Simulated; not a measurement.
**GeNH₂ (quartet): correlated methods under varied settings at distance Ge1–N2 = 4.266 Å**

Aim: run GeNH₂ (quartet) at one geometry under a spread of methods and options, and see what each costs and gives.

Program: an electronic-structure code, Gaussian basis. Level of theory: the settings change from run to run. These are calculated values, not measurements.

32 further runs of the same task are left out: 4 for a known fault of the program, 3 for a mislabelled method, 17 that didn't finish, 8 set aside as unsound or not needed.

## Step 1: The system

The geometry derives from a PBE0/def2-TZVP stationary point (not a proven minimum). One bond is set to the value named and the two fragments are kept rigid. No spin-orbit coupling is included. The filled d shell of Ge may be among the frozen orbitals whatever the setting's name suggests; the logs give the count.

4 atoms, charge 0, spin multiplicity 4.

Atoms are counted from 1 here; the program's logs count them from 0.

Bond lengths: Ge1–H3 1.558 Å, N2–H4 1.027 Å.

## Step 2: MP2 on ROHF/cc-pVDZ

Input file in.yaml:

```yaml
crystal:
  periodic: [false, false, false]
  atoms:
    - {symbol: Ge, position_ang: [0.018200, 0.088874, 0.714568]}
    - {symbol: N, position_ang: [-0.151231, -0.388677, -3.521231]}
    - {symbol: H, position_ang: [0.300137, -1.273829, 1.414614]}
    - {symbol: H, position_ang: [0.489795, 0.270102, -3.979613]}
basis:
  gaussian: {orbitals: cc-pVDZ}
magnetization: {spin_polarized: false, initial_magnetization: 3}
correlation: {method: mp2, electrons: outside_noble_gas}
output: {forces: true}
```

Started as:

```sh
$ dft run in.yaml --threads 1 --pin off --events-out ev --progress --plain --max-ram 2393MiB
```

What it wrote:

```text
Functional definition: HF
  name "HF"
  cite "Fock, Z. Phys. 61, 126 (1930) doi:10.1007/BF01340294"
  parent pbe
  exchange = exact_x
  correlation = 0
552 factors; integrals over basis functions are off by at most 1.2e-3 eV
mean field evaluation 1: about -57979.6628 eV, gradient 1.5e1 eV
mean field evaluation 2: about -57979.6635 eV, gradient 1.5e1 eV
mean field evaluation 4: about -57982.5234 eV, gradient 2.0e0 eV
mean field evaluation 8: about -57982.5556 eV, gradient 9.3e-2 eV
mean field evaluation 16: about -57982.5592 eV, gradient 1.5e-6 eV
mean field evaluation 32: about -57982.5176 eV, gradient 2.1e-1 eV
mean field -57982.55922033 eV, -2130.8197493570 hartree, gradient 1.5e-6 eV, S^2 3.750000; 4 other end points of the search recorded, 0 dependent functions left out
mean field evaluation 64: about -57982.8186 eV, gradient 9.0e-2 eV
15 core orbitals not correlated: weight in the atoms' cores, before any rotation towards them, 1.000 or more for the frozen orbitals, at most 0.000 for the correlated occupied ones
reference -57982.55922033 eV, -2130.8197493570 hartree; 7, 4 occupied and 29, 32 virtual orbitals, 552 factors
second order -4.58549388 eV of doubles, -0.17011112 eV of singles
the calculation of the forces begins
Total energy: -57987.31482533 eV, -2130.9945146172 hartree
Atom 0 at     0.018200     0.088874     0.714568 Å, force    -0.111225     0.532483    -0.311834 eV/Å
Atom 1 at    -0.151231    -0.388677    -3.521231 Å, force    -0.445299    -0.466722     0.392227 eV/Å
Atom 2 at     0.300137    -1.273829     1.414614 Å, force     0.106035    -0.536427     0.263026 eV/Å
Atom 3 at     0.489795     0.270102    -3.979613 Å, force     0.450490     0.470665    -0.343418 eV/Å
Dipole moment:     0.204282     0.186720    -0.160978 e Å
```

Run time: 3.5 s. Hardware: 1 thread of Arm Neoverse V1, shared host.

## Step 3: BCCD(T)/cc-pVDZ

in.yaml: that of step 2 with these lines changed.

```diff
@@ -9,4 +9,5 @@
   gaussian: {orbitals: cc-pVDZ}
-magnetization: {spin_polarized: false, initial_magnetization: 3}
-correlation: {method: mp2, electrons: outside_noble_gas}
-output: {forces: true}
+magnetization: {spin_polarized: true, initial_magnetization: 3}
+hamiltonian: {xc: {name: r2SCAN}}
+correlation: {method: bccd_t, electrons: valence, diis_vectors: 12}
+accuracy: high
```

Launched as before.

What it wrote (excerpt; [...] marks lines left out):

```text
Functional definition: r2SCAN
  name "r2SCAN"
  cite "Furness, Kaplan, Ning, Perdew & Sun, J. Phys. Chem. Lett. 11, 8208 (2020) doi:10.1021/acs.jpclett.0c02405"
  cite "Furness, Kaplan, Ning, Perdew & Sun, J. Phys. Chem. Lett. 11, 9248 (2020) doi:10.1021/acs.jpclett.0c03077"
  parent r2scan
[...]
956 factors; integrals over basis functions are off by at most 8.9e-9 eV
[...]
mean field -58033.04590481 eV, -2132.6751007903 hartree, gradient 6.2e-8 eV, S^2 3.762508; 6 other end points of the search recorded, 0 dependent functions left out
10 core orbitals not correlated: weight in the atoms' cores, before any rotation towards them, 1.000 or more for the frozen orbitals, at most 0.000 for the correlated occupied ones
reference -57982.46203425 eV, -2130.8161778342 hartree; 12, 9 occupied and 29, 32 virtual orbitals, 956 factors
second order -5.14703849 eV of doubles, -0.30363091 eV of singles
cycle   1  -6.08775483 eV  change   -6.4e-1 eV  update   6.4e-2
[...]
cycle  33  -6.38126623 eV  change   2.4e-10 eV  update   1.3e-9
perturbative correction -0.10963455 eV, -0.0040289955 hartree
Total energy: -57988.95293503 eV, -2131.0547140381 hartree
```

Wall time 41 s (1 thread of Arm Neoverse V1, shared host); peak memory 0.26 GiB.

From the report: ⟨S²⟩ of the determinant 3.763 (pure quartet: 3.75); correlation -6.4909 eV; largest double amplitude 0.07.

## Step 4: CASSCF(5,5)/cc-pVDZ

Input file in.yaml:

```yaml
crystal:
  periodic: [false, false, false]
  atoms:
    - {symbol: Ge, position_ang: [0.018200, 0.088874, 0.714568]}
    - {symbol: N, position_ang: [-0.151231, -0.388677, -3.521231]}
    - {symbol: H, position_ang: [0.300137, -1.273829, 1.414614]}
    - {symbol: H, position_ang: [0.489795, 0.270102, -3.979613]}
basis:
  gaussian: {orbitals: cc-pVDZ, fitting: {mean_field: def2-universal-jkfit}}
magnetization: {spin_polarized: false, initial_magnetization: 3}
correlation: {active_space: {window: {electrons: 5, orbitals: 5}}}
```

The command is unchanged.

What it wrote (excerpt; [...] marks lines left out):

```text
Functional definition: HF
  name "HF"
  cite "Fock, Z. Phys. 61, 126 (1930) doi:10.1007/BF01340294"
  parent pbe
[...]
379 factors; integrals over basis functions are off by at most 4.0e-1 eV
[...]
mean field -57982.55782640 eV, -2130.8196981309 hartree, gradient 2.8e-6 eV, S^2 3.750000; 4 other end points of the search recorded, 0 dependent functions left out
reference -57982.55782640 eV, -2130.8196981309 hartree; 22, 19 occupied and 29, 32 virtual orbitals, 379 factors
state -57983.17913205 eV, -2130.8425306924 hartree
[...]
Total energy: -57983.17913205 eV, -2130.8425306924 hartree
```

It took 3.5 s on 1 thread of Arm Neoverse V1, shared host.

From the report: 25 determinants; active occupations 1.97, 1.00, 1.00, 1.00, 0.03.

## Step 5: CCSD(T) on UHF/def2-SVPD

Input file in.yaml:

```yaml
crystal:
  periodic: [false, false, false]
  atoms:
    - {symbol: Ge, position_ang: [0.018200, 0.088874, 0.714568]}
    - {symbol: N, position_ang: [-0.151231, -0.388677, -3.521231]}
    - {symbol: H, position_ang: [0.300137, -1.273829, 1.414614]}
    - {symbol: H, position_ang: [0.489795, 0.270102, -3.979613]}
basis:
  gaussian: {orbitals: def2-SVPD}
magnetization: {spin_polarized: true, initial_magnetization: 3}
correlation: {method: ccsd_t, electrons: outside_noble_gas}
output: {forces: true}
```

The command is unchanged.

What it wrote (excerpt; [...] marks lines left out):

```text
Functional definition: HF
  name "HF"
  cite "Fock, Z. Phys. 61, 126 (1930) doi:10.1007/BF01340294"
  parent pbe
[...]
721 factors; integrals over basis functions are off by at most 1.1e-3 eV
[...]
mean field -57975.22099037 eV, -2130.5500743799 hartree, gradient 2.0e-6 eV, S^2 3.781161; 13 other end points of the search recorded, 0 dependent functions left out
determinant -57975.22099037 eV, -2130.5500743799 hartree, with singles and doubles -57981.09271334 eV, -2130.7658562190 hartree
determinant -57975.16944084 eV, -2130.5481799698 hartree, with singles and doubles -57981.05187811 eV, -2130.7643555520 hartree
determinant -57973.11222659 eV, -2130.4725787404 hartree, with singles and doubles -57978.69970788 eV, -2130.6779148906 hartree
determinant -57972.85402106 eV, -2130.4630898622 hartree, with singles and doubles -57978.52286001 eV, -2130.6714158512 hartree
[...]
reference -57975.22099037 eV, -2130.5500743799 hartree; 7, 4 occupied and 52, 55 virtual orbitals, 721 factors
second order -4.74614023 eV of doubles, -0.00000000 eV of singles
cycle   1  -5.88461802 eV  change   -1.9e-7 eV  update   4.9e-6
[...]
cycle  20  -5.88461776 eV  change   2.9e-12 eV  update   2.3e-8
perturbative correction -0.11513802 eV, -0.0042312440 hartree
[...]
the multipliers restart with 30 DIIS vectors
Total energy: -57981.22074615 eV, -2130.7705613379 hartree
Atom 0 at     0.018200     0.088874     0.714568 Å, force    -0.127242     0.603445    -0.350177 eV/Å
Atom 1 at    -0.151231    -0.388677    -3.521231 Å, force    -0.457030    -0.474499     0.395144 eV/Å
Atom 2 at     0.300137    -1.273829     1.414614 Å, force     0.122551    -0.608185     0.303548 eV/Å
Atom 3 at     0.489795     0.270102    -3.979613 Å, force     0.461721     0.479239    -0.348515 eV/Å
Dipole moment:     0.188625     0.196804    -0.166812 e Å
```

It took 1.8 min on 1 thread of Arm Neoverse V1, shared host; peak memory 0.44 GiB.

From the report: ⟨S²⟩ of the determinant 3.781 (pure quartet: 3.75); correlation -5.9998 eV; T1 0.014; largest double amplitude 0.07.

## Step 6: All runs side by side

Where basis and cores are those of an earlier UCCSDT(Q)/cc-pVDZ run (-57988.5302 eV), and the state is the same kind, the miss against it is given.

```tsv
level	correlated	functions	energy (eV)	from UCCSDT(Q) (meV)	time
MP2 on ROHF/cc-pVDZ	outside noble gas	51	-57987.3148	1215.4	3.5 s
BCCD(T)/cc-pVDZ (on r2SCAN orbitals)	valence	51	-57988.9529		41 s
CASSCF(5,5)/cc-pVDZ		51	-57983.1791	5351.1	3.5 s
CCSD(T) on UHF/def2-SVPD	outside noble gas	74	-57981.2207		1.8 min
```

## Step 7: Results

| quantity | value |
| --- | --- |
| runs | 4 |
| quickest | MP2 on ROHF/cc-pVDZ, 3.5 s |
| slowest | CCSD(T) on UHF/def2-SVPD, 1.8 min |

What this shows: Total energies in different bases, with other cores or another treatment of relativity can't be set against each other. CCSD(T) on UHF/def2-SVPD took 31 times as long as MP2 on ROHF/cc-pVDZ; the jobs differ in more than the method. Hartree-Fock, CASSCF and CASCI lack dynamic correlation by design.
